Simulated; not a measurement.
# A free layer of WS2

The task, for WS2: find the bulk's equilibrium cell, take one layer out and relax it, then get the exfoliation energy.

The COD entry's cell or inner coordinates are ideal or old and differ from later refinements, so a difference from it is no clean test against experiment.

Program: an electronic-structure code. Level of theory: DFT PBE+D3(BJ), scalar-relativistic, plane waves, PAW. These are calculated values, not measurements.

2 further runs of the same task are left out: 2 that didn't finish.

**Measured values to compare with.**

From “Random anion distribution in MSxSe2−x (M = Mo, W) crystals and nanosheets”, 2018, pmc:9078701, for a bulk crystal of WS2: lattice constant a 3.1532 ± 0.0004 Å; lattice constant c 12.323 ± 0.005 Å.

The results are compared with them further down.

### Step 1. The starting structure

It takes space group P6_3/mmc (No. 194, hexagonal). Conventional cell: a = 3.180 Å, b = 3.180 Å, c = 12.500 Å, α = 90.00°, β = 90.00°, γ = 120.00°. W (site symmetry -6m2) is surrounded by 6 S at 2.45 Å. S (site symmetry 3m) is surrounded by 3 W at 2.45 Å.

Coordinates:

```cif
data_structure
_symmetry_space_group_name_H-M 'P 1'
_symmetry_Int_Tables_number 1
_cell_length_a 3.1800
_cell_length_b 3.1800
_cell_length_c 12.5000
_cell_angle_alpha 90.000
_cell_angle_beta 90.000
_cell_angle_gamma 120.000
_cell_volume 109.47
loop_
_atom_site_label
_atom_site_type_symbol
_atom_site_fract_x
_atom_site_fract_y
_atom_site_fract_z
_atom_site_occupancy
W1 W 0.33333 0.66667 0.25000 1
W2 W 0.66667 0.33333 0.75000 1
S1 S 0.33333 0.66667 0.62000 1
S2 S 0.66667 0.33333 0.12000 1
S3 S 0.33333 0.66667 0.88000 1
S4 S 0.66667 0.33333 0.38000 1
```

Source of the structure: the Crystallography Open Database.

### Step 2. A first look at the start

The input, input.yaml:

```yaml
crystal:
  lattice:
    - [3.1799996605, 0.0, 0.0]
    - [-1.5899998303, 2.75396049, 0.0]
    - [0.0, 0.0, 12.5]
  atoms:
    - { symbol: W, position: [0.3333333333, 0.6666666667, 0.25] }
    - { symbol: W, position: [0.6666666667, 0.3333333333, 0.75] }
    - { symbol: S, position: [0.3333333333, 0.6666666667, 0.62] }
    - { symbol: S, position: [0.6666666667, 0.3333333333, 0.12] }
    - { symbol: S, position: [0.3333333333, 0.6666666667, 0.88] }
    - { symbol: S, position: [0.6666666667, 0.3333333333, 0.38] }
basis:
  ecutwfc: 420
kpoints:
  mp_grid: { grid: [6, 6, 2] }
hamiltonian:
  xc: pbe
  dispersion: d3bj
scf:
  occupations: { method: gaussian, width: 0.1 }
output:
  forces: true
  stress: true
  eigenvalues: true
```

Launch:

```bash
$ dft run input.yaml --threads 1 --pin off --max-ram 2560MiB --backend cpu --events-out ev --progress --plain --runs-dir out
```

The program printed (excerpt; [...] marks lines left out):

```text
[...]
SCF converged after 6 iterations
Free energy (F): -24385.165964 eV
[...]
E sigma→0 (E₀):  -24385.165964 eV
Fermi energy:    11.592855 eV
[...]
--- Forces (eV/Å), atoms counted from 1 ---
  atom   1  W     -0.00000000    -0.00000000    -0.00000000
  atom   2  W      0.00000000     0.00000000     0.00000000
  atom   3  S      0.00000000    -0.00000000     1.04706830
  atom   4  S     -0.00000000     0.00000000     1.04706830
  atom   5  S     -0.00000000    -0.00000000    -1.04706830
  atom   6  S      0.00000000     0.00000000    -1.04706830
[...]
--- Stress (GPa, compression-positive) ---
       -5.816502       0.000000       0.000000
        0.000000      -5.816502       0.000000
        0.000000       0.000000     -10.844344
  P = ⅓ Tr σ = -7.4924 GPa (-74.924 kbar)
--- Band table (eV; the first three rows and the last of 14) ---
[...]
```

Run time: 2.3 s. Hardware: 1 thread of AMD EPYC 7R43 (Zen 3), shared host; peak memory 0.42 GiB.

From the probe: pressure -7.5 GPa, largest force 1.05 eV/Å, gap on this mesh 0.99 eV. Stress or forces are large, so a loose relaxation on a coarse mesh comes first.

### Step 3. Coarse relaxation

input.yaml, as its differences from that of step 2:

```diff
@@ -25 +25,6 @@
   eigenvalues: true
+relax:
+  adjacent_minimum: "off"
+  f_tol: 0.05
+  max_steps: 80
+  cell: { stress_tol: 0.5 }
```

Launch:

```bash
$ dft run input.yaml --threads 1 --pin off --max-ram 2560MiB --backend cpu --events-out ev --progress --plain --runs-dir out
```

The program printed:

```text
Warning: RAYON_NUM_THREADS=1 ignored (pool sized by the plan → 1); use --threads N
Engine: dft, x86_64-unknown-linux-gnu
Pseudopotentials: kind: paw
Pseudopotential: W, paw, valence charge 14, recommended cutoff 420 eV (normal), W.paw
Pseudopotential: S, paw, valence charge 6, recommended cutoff 420 eV (normal), S.paw
Functional definition: PBE
  parameter kappa = 0.804
  parameter beta = 0.06672455060314922
  exchange = pbe_x(kappa = kappa, mu = beta*pi^2/3)
  correlation = pbe_c(beta = beta)
Crystal: 6 atoms, lattice volume = 109.470 Å³
Basis set: ecut = 420 eV, 2129 PW (Γ), exchange–correlation on 48×48×180 points (8 copies of the dense FFT grid, shifted against one another)
Bands: 32, of which v1, the nominal top of the filled ones, is band 26 counted from 1 (25 counted from 0)
Symmetry: 24 space group operations
Space group: P63/mmc (ITA 194), of the structure as read, at distance tolerance 4.8e-5 Å
k-points: 14 of 72
Non-local potential: W, projectors of the file, l = 0: 3, l = 1: 2, l = 2: 2, l = 3: 1
Non-local potential: S, projectors of the file, l = 0: 2, l = 1: 2, l = 2: 2
PAW form: soft (Blöchl's): semilocal exchange-correlation on the pseudo side does not see the compensation charge
PAW one-centre angular grid: W, 590 points (default); XC on 64 Gauss nodes
PAW one-centre angular grid: S, 110 points (default); XC on 64 Gauss nodes
Initial density: superposition of atomic densities (neutral atoms: chi_scale 0, normalization atom), corrected by the library's trained network
Initial wavefunctions: pseudopotential atomic-orbital guess
Functional: x = pbe(κ = 0.804, μ = 0.2195149727645171), c = pbe(β = 0.06672455060314922)
SCF iter   1: F=—  HF=-24385.155010 eV  |F-HF|=—  |Δ(HF+E_count)|=         —  Δρ=5.01e-3  dr2=1.26e-2  ethr=1.77e-3  ⟨swp⟩=5.7  Hψ=1948  notcnv=0
preconditioner: auto → Resta (q_TF=auto, 2.410 Å⁻¹)  ε∞=7.8  [insulator: Δε(μ)=0.987 eV  Ē_g=8.153 eV  σ=0.100 eV  W_gap=1.00  n_scr=26 (ndim 8)  ℏωp=21.3 eV  f_vac=0.015  D(μ)=0.00/eV (n_scr^D=0)  ε∞_Penn≈7.8]
SCF iter   2: F=—  HF=-24385.161301 eV  |F-HF|=—  |Δ(HF+E_count)|=   6.29e-3  Δρ=2.77e-3  dr2=2.36e-3  ethr=2.42e-5  ⟨swp⟩=2.4  Hψ=772  notcnv=0  defer=2
SCF iter   3: F=—  HF=-24385.165255 eV  |F-HF|=—  |Δ(HF+E_count)|=   3.95e-3  Δρ=1.06e-3  dr2=4.74e-4  ethr=4.54e-6  ⟨swp⟩=2.2  Hψ=646  notcnv=0  defer=2
SCF iter   4: F=—  HF=-24385.165913 eV  |F-HF|=—  |Δ(HF+E_count)|=   6.59e-4  Δρ=7.42e-5  dr2=8.40e-6  ethr=9.11e-7  ⟨swp⟩=2.0  Hψ=649  notcnv=0  defer=2
SCF iter   5: F=—  HF=-24385.165964 eV  |F-HF|=—  |Δ(HF+E_count)|=   5.07e-5  Δρ=1.60e-5  dr2=2.69e-7  ethr=1.62e-8  ⟨swp⟩=2.0  Hψ=640  notcnv=0  defer=2
SCF iter   6: F=-24385.165964 eV  HF=-24385.165964 eV  |F-HF|=2.60e-8  |Δ(HF+E_count)|=   1.10e-7  Δρ=5.35e-6  dr2=3.60e-8  ethr=1.92e-10  ⟨swp⟩=8.9  Hψ=2077  notcnv=0
SCF 1 converged in 6 iterations: F = -24385.165964 eV  dr2 = 3.60e-8
relax step   1: F+E_penalty+E_count = -24385.16596422 eV  Δ(F+E_penalty+E_count) = +0.000e0 eV  max|allowed force component| = 1.047e0 eV/Å  Δτ_max = 0.0000 Å  P = -7.492 GPa  Ω = 109.470 Å³  (6 SCF iters, dr2 threshold 1.00e-7 eV, accepted)
Crystal: 6 atoms, lattice volume = 104.676 Å³
Basis set: ecut = 420 eV, 2033 PW (Γ), exchange–correlation on 48×48×180 points (8 copies of the dense FFT grid, shifted against one another)
Initial density: handed on by an earlier stage of this run
Initial wavefunctions: those handed on with the density
iter 1 solved again at ethr=1.70e-4 eV; its pass at ethr=3.10e-3 eV (dr2=8.83e-2 eV) is discarded
SCF iter   1: F=—  HF=-24385.295664 eV  |F-HF|=—  |Δ(HF+E_count)|=         —  Δρ=6.02e-3  dr2=8.87e-2  ethr=1.70e-4  ⟨swp⟩=1.3  Hψ=2372  notcnv=0
preconditioner: auto → Resta (q_TF=auto, 2.428 Å⁻¹)  ε∞=7.5  [insulator: Δε(μ)=0.945 eV  Ē_g=8.552 eV  σ=0.100 eV  W_gap=1.00  n_scr=26 (ndim 8)  ℏωp=21.8 eV  f_vac=0.012  D(μ)=0.00/eV (n_scr^D=0)  ε∞_Penn≈7.5]
SCF iter   2: F=—  HF=-24385.279905 eV  |F-HF|=—  |Δ(HF+E_count)|=   1.58e-2  Δρ=2.67e-3  dr2=9.51e-3  ethr=1.70e-4  ⟨swp⟩=2.0  Hψ=559  notcnv=0
SCF iter   3: F=—  HF=-24385.277217 eV  |F-HF|=—  |Δ(HF+E_count)|=   2.69e-3  Δρ=1.17e-3  dr2=2.44e-3  ethr=1.83e-5  ⟨swp⟩=2.2  Hψ=658  notcnv=0
SCF iter   4: F=—  HF=-24385.276762 eV  |F-HF|=—  |Δ(HF+E_count)|=   4.55e-4  Δρ=2.74e-4  dr2=7.23e-5  ethr=4.69e-6  ⟨swp⟩=2.0  Hψ=642  notcnv=0
SCF iter   5: F=—  HF=-24385.276922 eV  |F-HF|=—  |Δ(HF+E_count)|=   1.60e-4  Δρ=5.05e-5  dr2=4.32e-6  ethr=1.39e-7  ⟨swp⟩=2.0  Hψ=686  notcnv=0
SCF iter   6: F=-24385.276928 eV  HF=-24385.276928 eV  |F-HF|=3.88e-7  |Δ(HF+E_count)|=   5.61e-6  Δρ=1.36e-5  dr2=2.39e-7  ethr=1.15e-9  ⟨swp⟩=7.3  Hψ=2133  notcnv=0
SCF 2 converged in 6 iterations: F = -24385.276928 eV  dr2 = 2.39e-7
relax step   2: F+E_penalty+E_count = -24385.27692820 eV  Δ(F+E_penalty+E_count) = -1.110e-1 eV  max|allowed force component| = 6.661e-1 eV/Å  Δτ_max = 0.0368 Å  P = +3.424 GPa  Ω = 104.676 Å³  energy of the carried Pulay correction = +8.100e-4 eV  (6 SCF iters, dr2 threshold 6.00e-7 eV, accepted)
Crystal: 6 atoms, lattice volume = 103.013 Å³
Basis set: ecut = 420 eV, 2009 PW (Γ), exchange–correlation on 48×48×180 points (8 copies of the dense FFT grid, shifted against one another)
iter 1 solved again at ethr=2.38e-5 eV; its pass at ethr=3.10e-3 eV (dr2=1.24e-2 eV) is discarded
SCF iter   1: F=—  HF=-24385.316077 eV  |F-HF|=—  |Δ(HF+E_count)|=         —  Δρ=3.91e-3  dr2=1.20e-2  ethr=2.38e-5  ⟨swp⟩=1.6  Hψ=2283  notcnv=0
preconditioner: auto → Resta (q_TF=auto, 2.435 Å⁻¹)  ε∞=7.7  [insulator: Δε(μ)=0.817 eV  Ē_g=8.507 eV  σ=0.100 eV  W_gap=1.00  n_scr=26 (ndim 8)  ℏωp=22.0 eV  f_vac=0.005  D(μ)=0.00/eV (n_scr^D=0)  ε∞_Penn≈7.7]
SCF iter   2: F=—  HF=-24385.313783 eV  |F-HF|=—  |Δ(HF+E_count)|=   2.29e-3  Δρ=2.03e-3  dr2=3.34e-3  ethr=2.31e-5  ⟨swp⟩=2.0  Hψ=493  notcnv=0
SCF iter   3: F=—  HF=-24385.313116 eV  |F-HF|=—  |Δ(HF+E_count)|=   6.67e-4  Δρ=7.36e-4  dr2=7.64e-4  ethr=6.43e-6  ⟨swp⟩=2.1  Hψ=622  notcnv=0
SCF iter   4: F=—  HF=-24385.313017 eV  |F-HF|=—  |Δ(HF+E_count)|=   9.84e-5  Δρ=1.74e-4  dr2=4.82e-5  ethr=1.47e-6  ⟨swp⟩=2.4  Hψ=643  notcnv=0
SCF iter   5: F=—  HF=-24385.313013 eV  |F-HF|=—  |Δ(HF+E_count)|=   4.62e-6  Δρ=4.44e-5  dr2=3.57e-6  ethr=9.28e-8  ⟨swp⟩=2.0  Hψ=640  notcnv=0
SCF iter   6: F=-24385.313016 eV  HF=-24385.313016 eV  |F-HF|=1.44e-7  |Δ(HF+E_count)|=   2.83e-6  Δρ=7.86e-6  dr2=7.01e-8  ethr=1.15e-9  ⟨swp⟩=6.9  Hψ=2023  notcnv=0
SCF 3 converged in 6 iterations: F = -24385.313016 eV  dr2 = 7.01e-8
relax step   3: F+E_penalty+E_count = -24385.31301582 eV  Δ(F+E_penalty+E_count) = -3.609e-2 eV  max|allowed force component| = 8.875e-2 eV/Å  Δτ_max = 0.0544 Å  P = +0.492 GPa  Ω = 103.013 Å³  energy of the carried Pulay correction = +1.100e-3 eV  (6 SCF iters, dr2 threshold 6.00e-7 eV, accepted)
Crystal: 6 atoms, lattice volume = 105.299 Å³
iter 1 solved again at ethr=1.17e-5 eV; its pass at ethr=3.10e-3 eV (dr2=6.10e-3 eV) is discarded
SCF iter   1: F=—  HF=-24385.317534 eV  |F-HF|=—  |Δ(HF+E_count)|=         —  Δρ=2.08e-3  dr2=5.58e-3  ethr=1.17e-5  ⟨swp⟩=2.1  Hψ=2346  notcnv=0
preconditioner: auto → Resta (q_TF=auto, 2.426 Å⁻¹)  ε∞=7.6  [insulator: Δε(μ)=0.925 eV  Ē_g=8.454 eV  σ=0.100 eV  W_gap=1.00  n_scr=26 (ndim 8)  ℏωp=21.7 eV  f_vac=0.013  D(μ)=0.00/eV (n_scr^D=0)  ε∞_Penn≈7.6]
SCF iter   2: F=—  HF=-24385.316632 eV  |F-HF|=—  |Δ(HF+E_count)|=   9.02e-4  Δρ=1.18e-3  dr2=1.52e-3  ethr=1.07e-5  ⟨swp⟩=2.0  Hψ=607  notcnv=0
SCF iter   3: F=—  HF=-24385.316428 eV  |F-HF|=—  |Δ(HF+E_count)|=   2.04e-4  Δρ=2.96e-4  dr2=2.79e-4  ethr=2.92e-6  ⟨swp⟩=2.0  Hψ=641  notcnv=0
SCF iter   4: F=—  HF=-24385.316498 eV  |F-HF|=—  |Δ(HF+E_count)|=   7.00e-5  Δρ=1.32e-4  dr2=2.74e-5  ethr=5.37e-7  ⟨swp⟩=2.0  Hψ=580  notcnv=0
SCF iter   5: F=—  HF=-24385.316516 eV  |F-HF|=—  |Δ(HF+E_count)|=   1.82e-5  Δρ=3.47e-5  dr2=1.87e-6  ethr=5.26e-8  ⟨swp⟩=2.0  Hψ=698  notcnv=0
SCF iter   6: F=-24385.316518 eV  HF=-24385.316518 eV  |F-HF|=1.00e-7  |Δ(HF+E_count)|=   2.12e-6  Δρ=5.37e-6  dr2=3.41e-8  ethr=1.15e-9  ⟨swp⟩=6.8  Hψ=1954  notcnv=0
SCF 4 converged in 6 iterations: F = -24385.316518 eV  dr2 = 3.41e-8
relax step   4: F+E_penalty+E_count = -24385.31651805 eV  Δ(F+E_penalty+E_count) = -3.502e-3 eV  max|allowed force component| = 3.313e-2 eV/Å  Δτ_max = 0.0278 Å  P = -0.489 GPa  Ω = 105.299 Å³  energy of the carried Pulay correction = +7.027e-4 eV  (6 SCF iters, dr2 threshold 6.00e-7 eV, accepted)
Crystal: 6 atoms, lattice volume = 104.629 Å³
iter 1 solved again at ethr=7.26e-7 eV; its pass at ethr=3.10e-3 eV (dr2=3.78e-4 eV) is discarded
SCF iter   1: F=—  HF=-24385.317479 eV  |F-HF|=—  |Δ(HF+E_count)|=         —  Δρ=6.12e-4  dr2=3.70e-4  ethr=7.26e-7  ⟨swp⟩=3.2  Hψ=2435  notcnv=0
preconditioner: auto → Resta (q_TF=auto, 2.428 Å⁻¹)  ε∞=7.6  [insulator: Δε(μ)=0.886 eV  Ē_g=8.470 eV  σ=0.100 eV  W_gap=1.00  n_scr=26 (ndim 8)  ℏωp=21.8 eV  f_vac=0.008  D(μ)=0.00/eV (n_scr^D=0)  ε∞_Penn≈7.6]
SCF iter   2: F=—  HF=-24385.317476 eV  |F-HF|=—  |Δ(HF+E_count)|=   2.23e-6  Δρ=3.44e-4  dr2=1.08e-4  ethr=7.12e-7  ⟨swp⟩=1.2  Hψ=473  notcnv=0
SCF iter   3: F=—  HF=-24385.317465 eV  |F-HF|=—  |Δ(HF+E_count)|=   1.16e-5  Δρ=7.10e-5  dr2=1.33e-5  ethr=2.07e-7  ⟨swp⟩=2.0  Hψ=631  notcnv=0
SCF iter   4: F=—  HF=-24385.317465 eV  |F-HF|=—  |Δ(HF+E_count)|=   4.62e-7  Δρ=3.52e-5  dr2=1.92e-6  ethr=2.55e-8  ⟨swp⟩=2.0  Hψ=591  notcnv=0
SCF iter   5: F=-24385.317466 eV  HF=-24385.317466 eV  |F-HF|=3.07e-8  |Δ(HF+E_count)|=   1.27e-6  Δρ=9.23e-6  dr2=1.75e-7  ethr=1.15e-9  ⟨swp⟩=5.9  Hψ=1938  notcnv=0
SCF 5 converged in 5 iterations: F = -24385.317466 eV  dr2 = 1.75e-7
relax step   5: F+E_penalty+E_count = -24385.31746649 eV  Δ(F+E_penalty+E_count) = -9.484e-4 eV  max|allowed force component| = 2.270e-3 eV/Å  Δτ_max = 0.0071 Å  P = -0.093 GPa  Ω = 104.629 Å³  energy of the carried Pulay correction = +8.180e-4 eV  (5 SCF iters, dr2 threshold 6.00e-7 eV, accepted)
Initial wavefunctions: pseudopotential atomic-orbital guess (no wavefunctions were taken with the density)
iter 1 solved again at ethr=1.90e-7 eV; its pass at ethr=3.10e-3 eV (dr2=9.86e-5 eV) is discarded
SCF iter   1: F=—  HF=-24385.316633 eV  |F-HF|=—  |Δ(HF+E_count)|=         —  Δρ=7.60e-5  dr2=9.81e-7  ethr=1.90e-7  ⟨swp⟩=3.6  Hψ=3236  notcnv=0
preconditioner: auto → Resta (q_TF=auto, 2.428 Å⁻¹)  ε∞=7.6  [insulator: Δε(μ)=0.887 eV  Ē_g=8.469 eV  σ=0.100 eV  W_gap=1.00  n_scr=26 (ndim 8)  ℏωp=21.8 eV  f_vac=0.009  D(μ)=0.00/eV (n_scr^D=0)  ε∞_Penn≈7.6]
SCF iter   2: F=—  HF=-24385.316692 eV  |F-HF|=—  |Δ(HF+E_count)|=   5.86e-5  Δρ=4.00e-5  dr2=2.54e-7  ethr=1.89e-9  ⟨swp⟩=2.2  Hψ=725  notcnv=0
SCF iter   3: F=—  HF=-24385.316692 eV  |F-HF|=—  |Δ(HF+E_count)|=   2.17e-7  Δρ=3.81e-6  dr2=2.66e-8  ethr=4.89e-10  ⟨swp⟩=2.1  Hψ=791  notcnv=0
SCF iter   4: F=-24385.316692 eV  HF=-24385.316692 eV  |F-HF|=4.99e-9  |Δ(HF+E_count)|=   6.36e-9  Δρ=1.56e-6  dr2=3.00e-9  ethr=1.15e-11  ⟨swp⟩=6.0  Hψ=1803  notcnv=0
SCF 6 converged in 4 iterations: F = -24385.316692 eV  dr2 = 3.00e-9
relax step   6: F+E_penalty+E_count = -24385.31669230 eV  Δ(F+E_penalty+E_count) = +7.742e-4 eV  max|allowed force component| = 2.476e-3 eV/Å  Δτ_max = 0.0000 Å  P = -0.093 GPa  Ω = 104.629 Å³  stress off target by 1.59e-1 GPa  SCF on the basis re-selected at this cell (its energy is not comparable with the rows above)  (4 SCF iters)
basis re-selected at this cell: Δ(F+E_penalty+E_count) = +7.742e-4 eV, ΔP = +0.000 GPa vs the last step (what re-selecting the basis moved, of the pressure what is left beyond the Pulay correction that the steps carried, after the strain that the cell walked since its last selection, with what the two solves' SCF thresholds leave and, on support functions, any second-order correction that the steps lacked; it is no measure of the basis error at this ecutwfc). This SCF's stress stands 1.59e-1 GPa from its target on what of the cell is left free (relax.cell.stress_tol is 5.00e-1 GPa) and its largest allowed force component is 2.48e-3 eV/Å (relax.f_tol is 5.00e-2 eV/Å): within both
SCF converged after 4 iterations
Free energy (F): -24385.316692 eV
Harris-Foulkes:  -24385.316692 eV  (|F-HF|=4.99e-9)
Internal energy: -24385.316692 eV  (E = F + TS)
E sigma→0 (E₀):  -24385.316692 eV
Fermi energy:    12.506381 eV
--- Per-component energies (eV) ---
  E_band       = -357.479189
  E_kinetic    = 1334.556548
  E_local      = -3355.830712  (includes V_loc(G=0)·N_el)
  E_nonlocal   = 114.827722
  E_hartree    = 1325.272852
  E_xc         = -925.206976
  E_vxc        = -831.309592  (∫ρ·V_xc dr)
  E_paw        = -19526.335270  (= ΣΔE_a)
  E_vpaw       = -270.267953  (= ΣTr[D̂ρ^β])
  E_aug_tail   = -0.000123  (compensation charges beyond the density's cutoff)
  E_ewald      = -3349.990013
  E_disp       = -2.610722  (pairwise vdW)
  E_smearing   = -0.000000  (= −TS)
  E_closure    = 0.000000  (closes the sum)
  Σ components = -24385.316692   (vs F -24385.316692, Δ=0.00e0)
--- Forces (eV/Å), atoms counted from 1 ---
  atom   1  W      0.00000000     0.00000000     0.00000000
  atom   2  W     -0.00000000    -0.00000000    -0.00000000
  atom   3  S      0.00000000     0.00000000    -0.00247574
  atom   4  S     -0.00000000    -0.00000000    -0.00247574
  atom   5  S      0.00000000     0.00000000     0.00247574
  atom   6  S     -0.00000000    -0.00000000     0.00247574
  max |Σ_I F_I| component: 6.94e-18 eV/Å
--- Stress (GPa, compression-positive) ---
       -0.158857      -0.000000      -0.000000
        0.000000      -0.158857      -0.000000
       -0.000000      -0.000000       0.039202
  P = ⅓ Tr σ = -0.0928 GPa (-0.928 kbar)
--- Band table (eV; the first three rows and the last of 14) ---
  k-point 0: bands = ["-62.5234", "-62.5234", "-26.8257", "-26.8257", "-26.6417", "-26.6417", "-26.6417", "-26.6417", "-3.6396", "-3.3542", "-2.1317", "-1.6001", "4.3036", "5.5131", "8.0778", "8.5476", "8.5476", "8.5660", "8.5660", "9.7711", "9.7711", "9.8401", "9.8401", "10.6576", "10.7765", "12.0728", "14.3112", "14.3112", "14.3241", "14.3241", "14.3317", "14.3317"]
  k-point 1: bands = ["-62.5234", "-62.5234", "-26.8257", "-26.8257", "-26.6417", "-26.6417", "-26.6417", "-26.6417", "-3.5164", "-3.5164", "-1.8519", "-1.8519", "4.8176", "4.8176", "8.5566", "8.5566", "8.5566", "8.5566", "9.1238", "9.1238", "9.8055", "9.8055", "9.8055", "9.8055", "11.7654", "11.7654", "14.2977", "14.2977", "14.2977", "14.2977", "14.4671", "14.4671"]
  k-point 2: bands = ["-62.5187", "-62.5187", "-26.8088", "-26.8087", "-26.7347", "-26.7347", "-26.6633", "-26.6633", "-3.1837", "-2.9009", "-1.9298", "-1.4597", "4.8344", "6.0239", "7.5035", "7.5054", "7.5827", "8.5585", "8.9649", "9.0142", "9.1434", "9.2300", "9.6936", "10.6174", "10.7531", "11.1697", "13.5870", "13.9763", "14.1707", "14.2658", "14.2870", "14.5037"]
  k-point 13: bands = ["-62.5020", "-62.5020", "-26.9134", "-26.9134", "-26.8778", "-26.8778", "-26.7491", "-26.7491", "-0.9586", "-0.9586", "-0.8924", "-0.8924", "5.5076", "5.5076", "5.9059", "5.9059", "6.8253", "6.8253", "7.1955", "7.1955", "8.2836", "8.2836", "8.8980", "8.8980", "11.3583", "11.3583", "13.3169", "13.3169", "14.5692", "14.5692", "15.4271", "15.4271"]
--- Relaxed structure (5 steps of the walk, 5 accepted, 1 SCFs on fresh bases) ---
  F+E_penalty+E_count = -24385.31669230 eV   max|allowed force component| = 2.476e-3 eV/Å   (the final SCF, on the basis selected at the relaxed cell)
  cell:  # Å, volume = 104.6294 Å³
    - [3.1557371593345636, 2.8647252963177312e-11, 8.108396450265415e-34]
    - [-1.577868579692091, 2.732948547635949, 7.772458296535008e-34]
    - [4.864769988395139e-33, 5.368022056160153e-33, 12.131696382154331]
  atoms:
    - { symbol: W, position: [0.33333333333333337, 0.6666666666666666, 0.24999999999999997] }
    - { symbol: W, position: [0.6666666666666666, 0.33333333333333337, 0.7499999999999999] }
    - { symbol: S, position: [0.33333333333333337, 0.6666666666666666, 0.6202499021131685] }
    - { symbol: S, position: [0.6666666666666666, 0.33333333333333337, 0.12024990211316869] }
    - { symbol: S, position: [0.33333333333333337, 0.6666666666666666, 0.8797500978868312] }
    - { symbol: S, position: [0.6666666666666666, 0.33333333333333337, 0.3797500978868314] }
```

It took 15 s on 1 thread of AMD EPYC 7R43 (Zen 3), shared host; peak memory 0.43 GiB.

Step by step:

| step | energy from step 1 (eV/cell) | largest force component (eV/Å) | pressure (GPa) | volume (Å³) |
| --- | --- | --- | --- | --- |
| 1 | 0.0000 | 1.0471 | -7.49 | 109.47 |
| 2 | -0.1110 | 0.6661 | 3.42 | 104.68 |
| 3 | -0.1471 | 0.0887 | 0.49 | 103.01 |
| 4 | -0.1506 | 0.0331 | -0.49 | 105.30 |
| 5 | -0.1515 | 0.0023 | -0.09 | 104.63 |
| 6 | -0.1507 | 0.0025 | -0.09 | 104.63 |

Step 1 is the start. Step 6 repeats the geometry before it on a plane-wave basis chosen anew for that cell, so its energy need not be comparable with the rows above.

|  | before | after | change |
| --- | --- | --- | --- |
| a (Å) | 3.180 | 3.156 | -0.8 % |
| b (Å) | 3.180 | 3.156 | -0.8 % |
| c (Å) | 12.500 | 12.132 | -2.9 % |
| volume (Å³/atom) | 18.24 | 17.44 | -4.4 % |
| shortest distance (Å) | 2.452 | 2.408 | -1.8 % |
| space group (0.01 Å) | P6_3/mmc | P6_3/mmc | same |

The run keeps the 24 symmetry operations of the start, so it could not have lowered the symmetry.

(Continued in part 2 of 3.)
